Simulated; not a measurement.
# Te2Mo: tests of the settings

The task, for Te2Mo: sweep the occupation rule and width.

Program: an electronic-structure code. Level of theory: DFT r2SCAN, scalar-relativistic, plane waves, PAW. These are calculated values, not measurements.

9 further runs of the same task are left out: 2 for a known fault of the program, 6 that didn't finish, 1 set aside as unsound or not needed. Runs told in other sessions of the task aren't counted.

### 1 Starting point

The structure is monoclinic, space group P2_1/m (No. 11). Conventional cell: a = 6.362 Å, b = 3.480 Å, c = 36.176 Å, α = 90.00°, β = 90.14°, γ = 90.00°. Te (site symmetry m) is surrounded by 3 Mo at 2.69 to 2.71 Å. Te (site symmetry m) has 3 Mo at 2.82 to 2.84 Å in its first shell of neighbours. Mo (site symmetry m) has 6 Te at 2.69 to 2.84 Å and 2 Mo at 2.90 Å in its first shell of neighbours.

As a file:

```cif
data_structure
_symmetry_space_group_name_H-M 'P2_1/m'
_symmetry_Int_Tables_number 11
_cell_length_a 6.3616
_cell_length_b 3.4804
_cell_length_c 36.1760
_cell_angle_alpha 90.000
_cell_angle_beta 90.136
_cell_angle_gamma 90.000
_cell_volume 800.97
loop_
_atom_site_label
_atom_site_type_symbol
_atom_site_symmetry_multiplicity
_atom_site_Wyckoff_symbol
_atom_site_fract_x
_atom_site_fract_y
_atom_site_fract_z
_atom_site_occupancy
Te1 Te 2 e 0.07915 0.75000 0.44347 1
Te2 Te 2 e 0.57075 0.25000 0.45930 1
Mo1 Mo 2 e 0.81865 0.75000 0.50253 1
```

The structure comes from the Materials Project (structure only); it is used as listed.

### 2 The base input

input.yaml reads:

```yaml
crystal:
  lattice:
    - [6.3616090156, 0.0, 0.0]
    - [0.0, 3.48040306, 0.0]
    - [-0.0857412231, 0.0, 36.1758904685]
  atoms:
    - { symbol: Te, position: [0.07915213, 0.75, 0.44347268] }
    - { symbol: Te, position: [0.92084787, 0.25, 0.55652732] }
    - { symbol: Te, position: [0.5707489, 0.25, 0.45929642] }
    - { symbol: Te, position: [0.4292511, 0.75, 0.54070358] }
    - { symbol: Mo, position: [0.81865244, 0.75, 0.50253463] }
    - { symbol: Mo, position: [0.18134756, 0.25, 0.49746537] }
basis:
  ecutwfc: 500
kpoints:
  mp_grid: { grid: [6, 10, 1] }
hamiltonian:
  xc: r2scan
scf:
  occupations: { method: gaussian, width: 0.1 }
output:
  forces: true
  stress: true
  eigenvalues: true
  populations: true
  write_density: true
  write_potential: true
  elf: true
  volumetric_format: npy
```

Its results, from an earlier run: -6319.3537 eV/atom at zero smearing, pressure -0.01 GPa, largest force 0.084 eV/Å, no gap on the mesh, in 8 SCF cycles and 1.7 min.

### 3 Occupation rule and width set to Gaussian 0.02 eV

input.yaml, as its differences from that of step 2:

```diff
@@ -19,3 +19,3 @@
 scf:
-  occupations: { method: gaussian, width: 0.1 }
+  occupations: { method: gaussian, width: 0.02 }
 output:
@@ -24,6 +24 @@
   eigenvalues: true
-  populations: true
-  write_density: true
-  write_potential: true
-  elf: true
-  volumetric_format: npy
```

Command:

```console
$ dft run input.yaml --threads 1 --pin off --max-ram 2560MiB --backend cpu --events-out ev --progress --plain --runs-dir out
```

The program printed, cut to the lines that bear on the results:

```text
Warning: RAYON_NUM_THREADS=1 ignored (pool sized by the plan → 1); use --threads N
[...]
Pseudopotentials: kind: paw
Pseudopotential: Te, paw, valence charge 16, recommended cutoff 500 eV (meta_gga), Te.paw
Pseudopotential: Mo, paw, valence charge 14, recommended cutoff 500 eV (meta_gga), Mo.paw
Functional definition: r2SCAN
[...]
Crystal: 6 atoms, lattice volume = 800.969 Å³
Basis set: ecut = 500 eV, 20359 PW (Γ), exchange–correlation on 192×108×1080 points (64 copies of the dense FFT grid, shifted against one another)
Bands: 56, of which v1, the nominal top of the filled ones, is band 46 counted from 1 (45 counted from 0)
Symmetry: 4 space group operations
Space group: P21/m (ITA 11), of the structure as read, at distance tolerance 9.3e-5 Å
k-points: 24 of 60
[...]
SCF iter   1: F=—  HF=-37916.112111 eV  |F-HF|=—  |Δ(HF+E_count)|=         —  Δρ=5.24e-3  dr2=6.28e-1  dr2_τ=6.39e-2  ethr=1.77e-3  ⟨swp⟩=11.1  Hψ=6147  notcnv=0  defer=2
[...]
SCF iter   8: F=-37916.121440 eV  HF=-37916.121440 eV  |F-HF|=4.76e-8  |Δ(HF+E_count)|=   5.94e-7  Δρ=2.62e-6  dr2=5.14e-8  dr2_τ=3.11e-9  ethr=1.09e-10  ⟨swp⟩=8.9  Hψ=5621  notcnv=0
[...]
SCF converged after 8 iterations
Free energy (F): -37916.121440 eV
[...]
E sigma→0 (E₀):  -37916.121142 eV
Entropy (-TS):   -0.000596 eV (-0.099 meV/atom)
Fermi energy:    -1.463592 eV
[...]
--- Forces (eV/Å), atoms counted from 1 ---
  atom   1  Te     0.00110898     0.00000000    -0.00703934
  atom   2  Te    -0.00110898     0.00000000     0.00703934
  atom   3  Te    -0.01743899     0.00000000    -0.00987032
  atom   4  Te     0.01743899     0.00000000     0.00987032
  atom   5  Mo     0.07614858     0.00000000     0.07843368
  atom   6  Mo    -0.07614858     0.00000000    -0.07843368
[...]
--- Stress (GPa, compression-positive) ---
       -0.064509       0.000000       0.012165
        0.000000       0.018341       0.000000
        0.012165       0.000000       0.014483
  P = ⅓ Tr σ = -0.0106 GPa (-0.106 kbar)
--- Band table (eV; the first three rows and the last of 24) ---
[...]
```

Wall time 76 s (1 thread of Intel Xeon 6975P-C (Granite Rapids), shared host); peak memory 2.2 GiB.

This run gives -6319.3535 eV/atom at zero smearing, pressure -0.01 GPa, largest force 0.109 eV/Å and no gap on the mesh.

### 4 Occupation rule and width set to Gaussian 0.05 eV

input.yaml, as its differences from that of step 3:

```diff
@@ -19,3 +19,3 @@
 scf:
-  occupations: { method: gaussian, width: 0.02 }
+  occupations: { method: gaussian, width: 0.05 }
 output:
```

Command:

```console
$ dft run input.yaml --threads 1 --pin off --max-ram 2560MiB --backend cpu --events-out ev --progress --plain --runs-dir out
```

The program printed, cut to the lines that bear on the results:

```text
Warning: RAYON_NUM_THREADS=1 ignored (pool sized by the plan → 1); use --threads N
[...]
Pseudopotentials: kind: paw
Pseudopotential: Te, paw, valence charge 16, recommended cutoff 500 eV (meta_gga), Te.paw
Pseudopotential: Mo, paw, valence charge 14, recommended cutoff 500 eV (meta_gga), Mo.paw
Functional definition: r2SCAN
[...]
Crystal: 6 atoms, lattice volume = 800.969 Å³
Basis set: ecut = 500 eV, 20359 PW (Γ), exchange–correlation on 192×108×1080 points (64 copies of the dense FFT grid, shifted against one another)
Bands: 56, of which v1, the nominal top of the filled ones, is band 46 counted from 1 (45 counted from 0)
Symmetry: 4 space group operations
Space group: P21/m (ITA 11), of the structure as read, at distance tolerance 9.3e-5 Å
k-points: 24 of 60
[...]
SCF iter   1: F=—  HF=-37916.112854 eV  |F-HF|=—  |Δ(HF+E_count)|=         —  Δρ=5.24e-3  dr2=6.31e-1  dr2_τ=6.40e-2  ethr=1.77e-3  ⟨swp⟩=11.0  Hψ=6220  notcnv=0  defer=8
[...]
SCF iter   8: F=-37916.122642 eV  HF=-37916.122642 eV  |F-HF|=9.08e-8  |Δ(HF+E_count)|=   6.84e-7  Δρ=2.80e-6  dr2=4.27e-8  dr2_τ=3.70e-9  ethr=1.09e-10  ⟨swp⟩=19.7  Hψ=6670  notcnv=0
[...]
SCF converged after 8 iterations
Free energy (F): -37916.122642 eV
[...]
E sigma→0 (E₀):  -37916.121435 eV
Entropy (-TS):   -0.002414 eV (-0.402 meV/atom)
Fermi energy:    -1.467559 eV
[...]
--- Forces (eV/Å), atoms counted from 1 ---
  atom   1  Te     0.00355171     0.00000000    -0.00654048
  atom   2  Te    -0.00355171     0.00000000     0.00654048
  atom   3  Te    -0.01706776     0.00000000    -0.00952842
  atom   4  Te     0.01706776     0.00000000     0.00952842
  atom   5  Mo     0.06695358     0.00000000     0.06521029
  atom   6  Mo    -0.06695358     0.00000000    -0.06521029
[...]
--- Stress (GPa, compression-positive) ---
       -0.054474       0.000000       0.009634
        0.000000       0.009498       0.000000
        0.009634       0.000000       0.013331
  P = ⅓ Tr σ = -0.0105 GPa (-0.105 kbar)
--- Band table (eV; the first three rows and the last of 24) ---
[...]
```

Run time: 79 s. Hardware: 1 thread of Intel Xeon 6975P-C (Granite Rapids), shared host; peak memory 2.2 GiB.

This run gives -6319.3536 eV/atom at zero smearing, pressure -0.01 GPa, largest force 0.093 eV/Å and no gap on the mesh.

### 5 Occupation rule and width: Fermi–Dirac 0.02 eV

input.yaml, as its differences from that of step 4:

```diff
@@ -19,3 +19,3 @@
 scf:
-  occupations: { method: gaussian, width: 0.05 }
+  occupations: { method: fermi_dirac, width: 0.02 }
 output:
```

Command:

```console
$ dft run input.yaml --threads 1 --pin off --max-ram 2560MiB --backend cpu --events-out ev --progress --plain --runs-dir out
```

The program printed, cut to the lines that bear on the results:

```text
[...]
SCF converged after 8 iterations
Free energy (F): -37916.122643 eV
[...]
E sigma→0 (E₀):  -37916.121450 eV
Entropy (-TS):   -0.002386 eV (-0.398 meV/atom)
Fermi energy:    -1.467283 eV
[...]
--- Forces (eV/Å), atoms counted from 1 ---
  atom   1  Te     0.00321989     0.00000000    -0.00655965
  atom   2  Te    -0.00321989     0.00000000     0.00655965
  atom   3  Te    -0.01689622     0.00000000    -0.00939307
  atom   4  Te     0.01689622     0.00000000     0.00939307
  atom   5  Mo     0.06757586     0.00000000     0.06635780
  atom   6  Mo    -0.06757586     0.00000000    -0.06635780
[...]
--- Stress (GPa, compression-positive) ---
       -0.055555       0.000000       0.009825
        0.000000       0.010734       0.000000
        0.009825       0.000000       0.013310
  P = ⅓ Tr σ = -0.0105 GPa (-0.105 kbar)
--- Band table (eV; the first three rows and the last of 24) ---
[...]
```

Run time: 82 s. Hardware: 1 thread of Intel Xeon 6975P-C (Granite Rapids), shared host; peak memory 2.2 GiB.

Read-out: -6319.3536 eV/atom at zero smearing, pressure -0.01 GPa, largest force 0.095 eV/Å and no gap on the mesh.

### 6 Occupation rule and width set to Fermi–Dirac 0.05 eV

input.yaml, as its differences from that of step 5:

```diff
@@ -19,3 +19,3 @@
 scf:
-  occupations: { method: fermi_dirac, width: 0.02 }
+  occupations: { method: fermi_dirac, width: 0.05 }
 output:
```

Command:

```console
$ dft run input.yaml --threads 1 --pin off --max-ram 2560MiB --backend cpu --events-out ev --progress --plain --runs-dir out
```

The program printed, cut to the lines that bear on the results:

```text
Warning: RAYON_NUM_THREADS=1 ignored (pool sized by the plan → 1); use --threads N
[...]
Pseudopotentials: kind: paw
Pseudopotential: Te, paw, valence charge 16, recommended cutoff 500 eV (meta_gga), Te.paw
Pseudopotential: Mo, paw, valence charge 14, recommended cutoff 500 eV (meta_gga), Mo.paw
Functional definition: r2SCAN
[...]
Crystal: 6 atoms, lattice volume = 800.969 Å³
Basis set: ecut = 500 eV, 20359 PW (Γ), exchange–correlation on 192×108×1080 points (64 copies of the dense FFT grid, shifted against one another)
Bands: 56, of which v1, the nominal top of the filled ones, is band 46 counted from 1 (45 counted from 0)
Symmetry: 4 space group operations
Space group: P21/m (ITA 11), of the structure as read, at distance tolerance 9.3e-5 Å
k-points: 24 of 60
[...]
SCF iter   1: F=—  HF=-37916.117069 eV  |F-HF|=—  |Δ(HF+E_count)|=         —  Δρ=5.23e-3  dr2=6.28e-1  dr2_τ=6.38e-2  ethr=1.77e-3  ⟨swp⟩=11.0  Hψ=6220  notcnv=0  defer=8
[...]
SCF iter   8: F=-37916.127211 eV  HF=-37916.127210 eV  |F-HF|=1.02e-7  |Δ(HF+E_count)|=   4.94e-7  Δρ=2.84e-6  dr2=3.92e-8  dr2_τ=3.77e-9  ethr=1.09e-10  ⟨swp⟩=17.4  Hψ=7076  notcnv=0
[...]
SCF converged after 8 iterations
Free energy (F): -37916.127211 eV
[...]
E sigma→0 (E₀):  -37916.122521 eV
Entropy (-TS):   -0.009380 eV (-1.563 meV/atom)
Fermi energy:    -1.473647 eV
[...]
--- Forces (eV/Å), atoms counted from 1 ---
  atom   1  Te     0.00448558     0.00000000    -0.00656723
  atom   2  Te    -0.00448558     0.00000000     0.00656723
  atom   3  Te    -0.01679544     0.00000000    -0.01136234
  atom   4  Te     0.01679544     0.00000000     0.01136234
  atom   5  Mo     0.05931610     0.00000000     0.05639014
  atom   6  Mo    -0.05931610     0.00000000    -0.05639014
[...]
--- Stress (GPa, compression-positive) ---
       -0.045793       0.000000       0.008427
        0.000000       0.000894       0.000000
        0.008427       0.000000       0.014085
  P = ⅓ Tr σ = -0.0103 GPa (-0.103 kbar)
--- Band table (eV; the first three rows and the last of 24) ---
[...]
```

Run time: 83 s. Hardware: 1 thread of Intel Xeon 6975P-C (Granite Rapids), shared host; peak memory 2.2 GiB.

Result: -6319.3538 eV/atom at zero smearing, pressure -0.01 GPa, largest force 0.082 eV/Å and no gap on the mesh.

### 7 Occupation rule and width set to Fermi–Dirac 0.1 eV

input.yaml, as its differences from that of step 6:

```diff
@@ -19,3 +19,3 @@
 scf:
-  occupations: { method: fermi_dirac, width: 0.05 }
+  occupations: { method: fermi_dirac, width: 0.1 }
 output:
@@ -24 +24,5 @@
   eigenvalues: true
+  write_density: true
+  write_potential: true
+  elf: true
+  volumetric_format: npy
```

Command:

```console
$ dft run input.yaml --threads 1 --pin off --max-ram 2560MiB --backend cpu --events-out ev --progress --plain --runs-dir out
```

The program printed, cut to the lines that bear on the results:

```text
[...]
WARN: The output density's exchange-correlation potential varies sharply where the density is thin. Do not read a vacuum level from v_tot or v_xc, or from such a field of the output density. On a cell that repeats whose density bears no net charge and no dipole along the vacuum's axis use [...]
SCF converged after 8 iterations
Free energy (F): -37916.141104 eV
[...]
E sigma→0 (E₀):  -37916.121495 eV
Entropy (-TS):   -0.039219 eV (-6.536 meV/atom)
Fermi energy:    -1.495137 eV
[...]
--- Forces (eV/Å), atoms counted from 1 ---
  atom   1  Te     0.00280404     0.00000000    -0.01050727
  atom   2  Te    -0.00280404     0.00000000     0.01050727
  atom   3  Te    -0.01665564     0.00000000    -0.01910570
  atom   4  Te     0.01665564     0.00000000     0.01910570
  atom   5  Mo     0.04803821     0.00000000     0.04204855
  atom   6  Mo    -0.04803821     0.00000000    -0.04204855
[...]
--- Stress (GPa, compression-positive) ---
       -0.025752       0.000000       0.009306
        0.000000      -0.023347       0.000000
        0.009306       0.000000       0.021333
  P = ⅓ Tr σ = -0.0093 GPa (-0.093 kbar)
--- Band table (eV; the first three rows and the last of 24) ---
[...]
```

It took 1.8 min on 1 thread of Intel Xeon 6975P-C (Granite Rapids), shared host; peak memory 2.2 GiB.

Density in a lattice plane of the grid's cell (edges 6.36 and 36.18 Å, at 0.250 of the third edge), which holds Te and Mo.

Ten even steps from ' ' (0.00 e/Å³) to '@' (6.45 e/Å³):
```
            
            
            
            
            
            
            
            
##        ++
  @@..      
      ##--  
            
            
            
            
            
            
            
            
            
```
Columns run along the first of these edges and rows up along the second, over one cell in 6 and 20 even steps from the bottom left corner. Atoms in the plane (fractional): Te at (0.92, 0.56), Te at (0.57, 0.46), Mo at (0.18, 0.50).

ELF in the same plane.

Values, 12 rows by 6 columns:
```
0.00 0.00 0.00 0.00 0.00 0.00
0.00 0.00 0.00 0.00 0.00 0.00
0.00 0.00 0.00 0.00 0.00 0.00
0.00 0.00 0.00 0.00 0.00 0.00
0.70 0.35 0.02 0.03 0.26 0.72
0.19 0.44 0.29 0.31 0.42 0.32
0.06 0.06 0.04 0.84 0.84 0.03
0.00 0.00 0.00 0.00 0.00 0.00
0.00 0.00 0.00 0.00 0.00 0.00
0.00 0.00 0.00 0.00 0.00 0.00
0.00 0.00 0.00 0.00 0.00 0.00
0.00 0.00 0.00 0.00 0.00 0.00
```
Columns run along the first of these edges and rows up along the second, over one cell in 6 and 12 even steps from the bottom left corner. Atoms in the plane (fractional): Te at (0.92, 0.56), Te at (0.57, 0.46), Mo at (0.18, 0.50).

Both are smooth fields of the valence electrons: close to the nuclei they are not physical.

Maxima of ELF outside the ion cores: 0.88 beside Te, off the lines to its neighbours, 1.4 Å from Te; 0.73 on the Te–Mo line, 1.3 Å from Te.

Read-out: -6319.3536 eV/atom at zero smearing, pressure -0.01 GPa, largest force 0.064 eV/Å and no gap on the mesh.

### 8 Occupation rule and width: Methfessel–Paxton 0.02 eV

input.yaml, as its differences from that of step 7:

```diff
@@ -19,3 +19,3 @@
 scf:
-  occupations: { method: fermi_dirac, width: 0.1 }
+  occupations: { method: methfessel_paxton, width: 0.02 }
 output:
@@ -24,5 +24 @@
   eigenvalues: true
-  write_density: true
-  write_potential: true
-  elf: true
-  volumetric_format: npy
```

Command:

```console
$ dft run input.yaml --threads 1 --pin off --max-ram 2560MiB --backend cpu --events-out ev --progress --plain --runs-dir out
```

The program printed, cut to the lines that bear on the results:

```text
Warning: RAYON_NUM_THREADS=1 ignored (pool sized by the plan → 1); use --threads N
[...]
Pseudopotentials: kind: paw
Pseudopotential: Te, paw, valence charge 16, recommended cutoff 500 eV (meta_gga), Te.paw
Pseudopotential: Mo, paw, valence charge 14, recommended cutoff 500 eV (meta_gga), Mo.paw
Functional definition: r2SCAN
[...]
Crystal: 6 atoms, lattice volume = 800.969 Å³
Basis set: ecut = 500 eV, 20359 PW (Γ), exchange–correlation on 192×108×1080 points (64 copies of the dense FFT grid, shifted against one another)
Bands: 56, of which v1, the nominal top of the filled ones, is band 46 counted from 1 (45 counted from 0)
Symmetry: 4 space group operations
Space group: P21/m (ITA 11), of the structure as read, at distance tolerance 9.3e-5 Å
k-points: 24 of 60
[...]
SCF converged after 8 iterations
Stability not checked: this state was not tested for a lower state beside it, because cold or Methfessel-Paxton smearing, or corrected tetrahedra, fill the levels in a way that the test cannot read (fill_not_monotonic; see scf.lower_state_search)
Free energy (F): -37916.121125 eV
[...]
E sigma→0 (E₀):  -37916.121076 eV
Entropy (-TS):   -0.000197 eV (-0.033 meV/atom)
Fermi energy:    -1.461003 eV
[...]
--- Forces (eV/Å), atoms counted from 1 ---
  atom   1  Te     0.00098705     0.00000000    -0.00719886
  atom   2  Te    -0.00098705     0.00000000     0.00719886
  atom   3  Te    -0.01949032     0.00000000    -0.01223437
  atom   4  Te     0.01949032     0.00000000     0.01223437
  atom   5  Mo     0.08302760     0.00000000     0.08525206
  atom   6  Mo    -0.08302760     0.00000000    -0.08525206
[...]
--- Stress (GPa, compression-positive) ---
       -0.067877       0.000000       0.013746
        0.000000       0.018972       0.000000
        0.013747       0.000000       0.016255
  P = ⅓ Tr σ = -0.0109 GPa (-0.109 kbar)
--- Band table (eV; the first three rows and the last of 24) ---
[...]
```

Run time: 77 s. Hardware: 1 thread of Intel Xeon 6975P-C (Granite Rapids), shared host; peak memory 2.2 GiB.

This run gives -6319.3535 eV/atom at zero smearing, pressure -0.01 GPa, largest force 0.119 eV/Å and no gap on the mesh.

### 9 Occupation rule and width: Methfessel–Paxton 0.1 eV

input.yaml, as its differences from that of step 8:

```diff
@@ -19,3 +19,3 @@
 scf:
-  occupations: { method: methfessel_paxton, width: 0.02 }
+  occupations: { method: methfessel_paxton, width: 0.1 }
 output:
```

Command:

```console
$ dft run input.yaml --threads 1 --pin off --max-ram 2560MiB --backend cpu --events-out ev --progress --plain --runs-dir out
```

The program printed, cut to the lines that bear on the results:

```text
[...]
SCF converged after 8 iterations
Stability not checked: this state was not tested for a lower state beside it, because cold or Methfessel-Paxton smearing, or corrected tetrahedra, fill the levels in a way that the test cannot read (fill_not_monotonic; see scf.lower_state_search)
Free energy (F): -37916.122284 eV
[...]
E sigma→0 (E₀):  -37916.121885 eV
Entropy (-TS):   -0.001594 eV (-0.266 meV/atom)
Fermi energy:    -1.467819 eV
[...]
--- Forces (eV/Å), atoms counted from 1 ---
  atom   1  Te     0.00437195     0.00000000    -0.00583937
  atom   2  Te    -0.00437195     0.00000000     0.00583937
  atom   3  Te    -0.01661301     0.00000000    -0.00856770
  atom   4  Te     0.01661301     0.00000000     0.00856770
  atom   5  Mo     0.06567899     0.00000000     0.06204817
  atom   6  Mo    -0.06567899     0.00000000    -0.06204817
[...]
--- Stress (GPa, compression-positive) ---
       -0.053664       0.000000       0.008651
        0.000000       0.010420       0.000000
        0.008651       0.000000       0.012061
  P = ⅓ Tr σ = -0.0104 GPa (-0.104 kbar)
--- Band table (eV; the first three rows and the last of 24) ---
[...]
```

It took 78 s on 1 thread of Intel Xeon 6975P-C (Granite Rapids), shared host; peak memory 2.2 GiB.

Result: -6319.3536 eV/atom at zero smearing, pressure -0.01 GPa, largest force 0.090 eV/Å and no gap on the mesh.

### 10 Occupation rule and width: Methfessel–Paxton 0.5 eV

input.yaml, as its differences from that of step 9:

```diff
@@ -19,3 +19,3 @@
 scf:
-  occupations: { method: methfessel_paxton, width: 0.1 }
+  occupations: { method: methfessel_paxton, width: 0.5 }
 output:
```

Command:

```console
$ dft run input.yaml --threads 1 --pin off --max-ram 2560MiB --backend cpu --events-out ev --progress --plain --runs-dir out
```

The program printed, cut to the lines that bear on the results:

```text
[...]
SCF converged after 8 iterations
Stability not checked: this state was not tested for a lower state beside it, because cold or Methfessel-Paxton smearing, or corrected tetrahedra, fill the levels in a way that the test cannot read (fill_not_monotonic; see scf.lower_state_search)
Free energy (F): -37916.100641 eV
[...]
E sigma→0 (E₀):  -37916.119403 eV
Entropy (-TS):   0.075048 eV (12.508 meV/atom)
Fermi energy:    -1.538159 eV
[...]
--- Forces (eV/Å), atoms counted from 1 ---
  atom   1  Te     0.02417421     0.00000000    -0.00701250
  atom   2  Te    -0.02417421     0.00000000     0.00701250
  atom   3  Te    -0.02384560     0.00000000    -0.04524244
  atom   4  Te     0.02384560     0.00000000     0.04524244
  atom   5  Mo     0.06064729     0.00000000     0.08274003
  atom   6  Mo    -0.06064729     0.00000000    -0.08274003
[...]
--- Stress (GPa, compression-positive) ---
       -0.044980       0.000000      -0.003470
        0.000000      -0.057984       0.000000
       -0.003469       0.000000       0.035335
  P = ⅓ Tr σ = -0.0225 GPa (-0.225 kbar)
--- Band table (eV; the first three rows and the last of 24) ---
[...]
```

Run time: 100 s. Hardware: 1 thread of Intel Xeon 6975P-C (Granite Rapids), shared host; peak memory 2.2 GiB.

Read-out: -6319.3532 eV/atom at zero smearing, pressure -0.02 GPa, largest force 0.103 eV/Å and no gap on the mesh.

(Part 1 of 2 ends here.)
